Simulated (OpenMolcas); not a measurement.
# V²⁺ among point charges: CASSCF levels and susceptibility, part 2 of 2

Aim: the splitting of the states of V²⁺ in the field of 6 point charges, its lowest levels with spin-orbit coupling and its magnetic susceptibility.

OpenMolcas 26.06; ANO-RCC-VDZP, DKH2, active space 3 electrons in 5 orbitals (3d), orbitals: per spin and parity. Surroundings: 6 point charges of -2.2 e arranged as a trigonal antiprism (D3d), 1.67 Å from the ion, with a polar angle of 59.7° against the regular 54.74°. The active orbitals were held to one l. Earlier steps stand in the parts before.

**5. State interaction with spin-orbit coupling**

Input file a.inp:

```
&RASSI
NrOfJobIphs=2 10 40
1 2 3 4 5 6 7 8 9 10
1 2 3 4 5 6 7 8 9 10 11 12 13 14 15 16 17 18 19 20 21 22 23 24 25 26 27
28 29 30 31 32 33 34 35 36 37 38 39 40
IphNames
JOB001
JOB002
EJob
SpinOrbit
DIPRint=1.0
SOCoupling=1000.0
Subsets=2
Property=9
'ANGMOM' 1 'ANGMOM' 2 'ANGMOM' 3 'MLTPL  1' 1 'MLTPL  1' 2 'MLTPL  1' 3
'AMFI' 1 'AMFI' 2 'AMFI' 3
SOProperty=3
'ANGMOM' 1 'ANGMOM' 2 'ANGMOM' 3
```

The log of the run:

```text
SPIN-FREE ENERGIES:
  (Shifted by EMIN (a.u.) =       -956.0063386305)

 SF State       Relative EMIN(au)   Rel lowest level(eV)    D:o, cm**(-1)      L_eff

     1             0.0000000000        0.0000000000              0.0000         2.6
    11             0.0404506467        1.1007181705           8877.8908         3.6
    12             0.0404506528        1.1007183371           8877.8921         3.6
    13             0.0491063527        1.3362519316          10777.5987         4.0
     2             0.0556441270        1.5141538333          12212.4743         2.7
    14             0.0572411331        1.5576105813          12562.9766         3.3
    15             0.0572411396        1.5576107596          12562.9780         3.3
     3             0.0685350417        1.8649334919          15041.7030         2.6
     4             0.0685350856        1.8649346855          15041.7126         2.6
    16             0.0847954536        2.3074018387          18610.4509         3.2
    17             0.0847955102        2.3074033801          18610.4633         3.2
    18             0.0898380612        2.4446181818          19717.1754         3.6
    19             0.0953645050        2.5950003801          20930.0896         3.7
    20             0.0953645050        2.5950003801          20930.0896         3.7
     5             0.1025156353        2.7895925484          22499.5813         1.2
    21             0.1083328799        2.9478878381          23776.3189         3.8
     6             0.1096040576        2.9824783455          24055.3101         2.3
     7             0.1096041256        2.9824801948          24055.3251         2.3
    22             0.1223883158        3.3303557332          26861.1305         3.3
    23             0.1316691626        3.5829004406          28898.0409         3.9
    24             0.1316691917        3.5829012319          28898.0473         3.9
    25             0.1331213870        3.6224174787          29216.7673         4.2
    26             0.1434744959        3.9041399252          31489.0121         3.2
    27             0.1434745617        3.9041417140          31489.0265         3.2
    28             0.1548179780        4.2128117961          33978.6186         2.9
    29             0.1579416469        4.2978111581          34664.1847         3.9
    30             0.1579416539        4.2978113481          34664.1863         3.9
     8             0.1723899309        4.6909689940          37835.2165         2.7
    31             0.1760735845        4.7912063166          38643.6851         2.9
    32             0.1760736139        4.7912071153          38643.6915         2.9
    33             0.1804667757        4.9107511376          39607.8791         2.8
    34             0.1850614169        5.0357776954          40616.2863         2.5
    35             0.2312545011        6.2927555497          50754.4964         2.7
    36             0.2312545200        6.2927560636          50754.5005         2.7
     9             0.2342653414        6.3746846885          51415.2994         1.9
    10             0.2342654673        6.3746881161          51415.3271         1.9
    37             0.2348339525        6.3901573840          51540.0951         3.7
    38             0.2594183621        7.0591332503          56935.7494         3.5
    39             0.2594183702        7.0591334703          56935.7512         3.5
    40             0.2882473065        7.8436087911          63262.9713         3.7
Eigenvalues of complex Hamiltonian:
   -----------------------------------
  (Shifted by EMIN (a.u.) =       -956.0063386305)

 SO State       Relative EMIN(au)   Rel lowest level(eV)    D:o, cm**(-1)     J-value

     1            -0.0000201712        0.0000000000              0.0000         2.2
     2            -0.0000201712        0.0000000000              0.0000         2.2
     3            -0.0000146802        0.0001494180              1.2051         2.5
     4            -0.0000146802        0.0001494180              1.2051         2.5
     5             0.0402370935        1.0954559795           8835.4483         3.3
     6             0.0402370935        1.0954559795           8835.4483         3.3
     7             0.0406056257        1.1054842505           8916.3318         3.3
     8             0.0406056257        1.1054842505           8916.3318         3.3
     9             0.0490782924        1.3360372583          10775.8672         3.7
    10             0.0490782924        1.3360372583          10775.8672         3.7
    11             0.0555406966        1.5118882333          12194.2010         1.7
    12             0.0555406966        1.5118882333          12194.2010         1.7
    13             0.0556177807        1.5139858010          12211.1190         2.0
    14             0.0556177807        1.5139858010          12211.1190         2.0
    15             0.0572306993        1.5578755506          12565.1137         2.7
    16             0.0572306993        1.5578755506          12565.1137         2.7
    17             0.0573289598        1.5605493560          12586.6794         2.7
    18             0.0573289598        1.5605493560          12586.6794         2.7
    19             0.0682725792        1.8583404088          14988.5262         2.6
    20             0.0682725792        1.8583404088          14988.5262         2.6
    21             0.0684655110        1.8635903504          15030.8699         2.9
    22             0.0684655110        1.8635903504          15030.8699         2.9
    23             0.0686369394        1.8682551545          15068.4940         2.9
    24             0.0686369394        1.8682551545          15068.4940         2.9
    25             0.0687879185        1.8723635068          15101.6301         2.6
    26             0.0687879185        1.8723635068          15101.6301         2.6
    27             0.0847575372        2.3069189695          18606.5563         2.5
    28             0.0847575372        2.3069189695          18606.5563         2.5
    29             0.0847797397        2.3075231292          18611.4292         2.4
    30             0.0847797397        2.3075231292          18611.4292         2.4
    31             0.0898526028        2.4455627657          19724.7939         3.1
    32             0.0898526028        2.4455627657          19724.7939         3.1
    33             0.0952845727        2.5933741986          20916.9735         3.5
    34             0.0952845727        2.5933741986          20916.9735         3.5
    35             0.0954447256        2.5977321803          20952.1230         3.5
    36             0.0954447256        2.5977321803          20952.1230         3.5
    37             0.1025260536        2.7904249327          22506.2949         2.0
    38             0.1025260536        2.7904249327          22506.2949         2.0
    39             0.1025281302        2.7904814391          22506.7507         1.6
    40             0.1025281302        2.7904814391          22506.7507         1.6
    41             0.1082644204        2.9465738461          23765.7208         3.0
Weights of the five most important spin-orbit-free states for each spin-orbit state.

 SO State  Total energy (au)           Spin-free states, spin, and weights
 -------------------------------------------------------------------------------------------------------
    1        -0.000020       1 1.5  0.9997    2 1.5  0.0002   12 0.5  0.0000   11 0.5  0.0000    3 1.5  0.0000
    2        -0.000020       1 1.5  0.9997    2 1.5  0.0002   12 0.5  0.0000   11 0.5  0.0000    3 1.5  0.0000
    3        -0.000015       1 1.5  0.9998    3 1.5  0.0001    4 1.5  0.0001   22 0.5  0.0000    2 1.5  0.0000
    4        -0.000015       1 1.5  0.9998    3 1.5  0.0001    4 1.5  0.0001   22 0.5  0.0000    2 1.5  0.0000
    5         0.040237      11 0.5  0.4993   12 0.5  0.4993    2 1.5  0.0007   20 0.5  0.0001   19 0.5  0.0001
    6         0.040237      11 0.5  0.4993   12 0.5  0.4993    2 1.5  0.0007   20 0.5  0.0001   19 0.5  0.0001
    7         0.040606      12 0.5  0.4994   11 0.5  0.4994   13 0.5  0.0004    2 1.5  0.0002    3 1.5  0.0002
    8         0.040606      12 0.5  0.4994   11 0.5  0.4994   13 0.5  0.0004    2 1.5  0.0002    3 1.5  0.0002
    9         0.049078      13 0.5  0.9971    2 1.5  0.0022   11 0.5  0.0002   12 0.5  0.0002   21 0.5  0.0001
   10         0.049078      13 0.5  0.9971    2 1.5  0.0022   11 0.5  0.0002   12 0.5  0.0002   21 0.5  0.0001
   11         0.055541       2 1.5  0.9356   14 0.5  0.0317   15 0.5  0.0317   11 0.5  0.0003   12 0.5  0.0003
   12         0.055541       2 1.5  0.9356   14 0.5  0.0317   15 0.5  0.0317   11 0.5  0.0003   12 0.5  0.0003
```

These steps: 13 s of run time, 1 thread, shared host.

States without spin-orbit coupling:

```csv
state,degeneracy,E (cm-1),free-ion L (%)
4A2,1,0,F (92)
2E,2,8878,H (34)
2A2,1,10778,H (52)
4A1,1,12212,F (100)
2E,2,12563,G (31)
4E,2,15042,F (88)
2E,2,18610,D (47)
2A1,1,19717,H (50)
2E,2,20930,H (45)
4A2,1,22500,P (89)
2A1,1,23776,G (86)
4E,2,24055,F (66)
2A1,1,26861,G (71)
2E,2,28898,H (55)
2A2,1,29217,H (74)
2E,2,31489,D (38)
2A2,1,33979,F (54)
2E,2,34664,H (54)
4A2,1,37835,F (97)
2E,2,38644,F (38)
2A2,1,39608,F (65)
2A1,1,40616,D (46)
2E,2,50754,D (59)
4E,2,51415,P (54)
```

With spin-orbit coupling:

| E (cm-1) | Degeneracy | Label | 2S+1 | g |
| --- | --- | --- | --- | --- |
| 0.0 | 2 | E3/2 | 4 | 0.00 0.00 5.91 |
| 1.2 | 2 | E1/2 | 4 | 1.97 3.97 3.97 |
| 8835 | 2 | E3/2 | 2 | 0.00 0.00 0.40 |
| 8916 | 2 | E1/2 | 2 | 0.12 0.12 3.52 |
| 10776 | 2 | E1/2 | 2 | 1.94 2.12 2.12 |
| 12194 | 2 | E3/2 | 4 | 0.00 0.00 5.90 |
| 12211 | 2 | E1/2 | 4 | 1.96 3.90 3.90 |
| 12565 | 2 | E1/2 | 2 | 0.09 0.09 0.23 |
| 12587 | 2 | E3/2 | 2 | 0.00 0.00 3.86 |
| 14989 | 2 | E1/2 | 4 | 0.15 0.15 4.43 |
| 15031 | 2 | E1/2 | 4 | 0.14 0.14 0.43 |
| 15068 | 2 | E3/2 | 4 | 0.00 0.00 3.56 |
| 15102 | 2 | E1/2 | 4 | 0.00 0.00 7.55 |
| 18607 | 2 | E3/2 | 2 | 0.00 0.00 1.73 |
| 18611 | 2 | E1/2 | 2 | 0.23 0.23 2.17 |
| 19725 | 2 | E1/2 | 2 | 1.97 2.22 2.22 |
| 20917 | 2 | E3/2 | 2 | 0.00 0.00 1.91 |
| 20952 | 2 | E1/2 | 2 | 0.01 0.01 2.19 |
| 22506 | 2 | E1/2 | 4 | 2.00 3.97 3.97 |
| 22507 | 2 | E3/2 | 4 | 0.00 0.00 6.00 |
| 23766 | 2 | E1/2 | 2 | 2.09 2.09 2.13 |
| 23990 | 2 | E1/2 | 4 | 0.00 0.00 4.37 |
| 24038 | 2 | E3/2 | 4 | 0.00 0.00 0.37 |
| 24089 | 2 | E1/2 | 4 | 0.86 0.86 3.40 |

The table of states holds 24 of 33 computed; the rest, higher up, is left out. Principal g values are given for doublets only; a zero marks a field direction without first-order Zeeman splitting.

Powder χT (cm³ K/mol): 1.79 at 2 K, 1.83 at 5 K, 1.84 at 10 K, 1.84 at 20 K, 1.84 at 50 K, 1.85 at 100 K, 1.85 at 150 K, 1.86 at 200 K, 1.87 at 250 K, 1.87 at 300 K.

Orbitals of the lowest block (energies include the constant potential of the surroundings):

```csv
shell,space,energy (hartree),mean occupation,⟨r²⟩ (bohr²)
1s,inactive,-199.5421,2.000,0.00589
2s,inactive,-20.8450,2.000,0.110
2p,inactive,-16.7524,6.000,0.0915
3s,inactive,0.1605,2.000,1.03
3p,inactive,1.3655,6.000,1.19
3d,RAS2,,3.000,3.62
```

**6. What came out**

This closing draws on all 2 parts.

```
                                            quantity                              value
                                              method                             CASSCF
                              spin-free ground state    4A2, 1-fold in its orbital part
first state of the same spin within the active space                  4A1 at 12200 cm⁻¹
                                        lowest level  2-fold E3/2, g = 0.00, 0.00, 5.91
                                          next level                           1.2 cm⁻¹
                                         χT at 300 K                     1.87 cm³ K/mol
                           effective moment at 300 K                            3.87 μB
```

In words: The spin-free ground state (4A2) comes to 92 % from free-ion F terms and keeps the highest spin of the shell. χT at 300 K is 1.87, against 1.88 cm³ K/mol for the spin alone; near agreement at one temperature doesn't show that the orbital moment is quenched. The field of point charges can differ much from that of real complexes. Point charges carry no covalency, so the field is a model and not that of real ligands.

The OpenMolcas run behind this took 13 s (wall time) on one thread (processor not recorded). Launch command: `OMP_NUM_THREADS=1 MOLCAS_MEM=1689 MOLCAS_PROJECT=a pymolcas a.inp > a.log`.
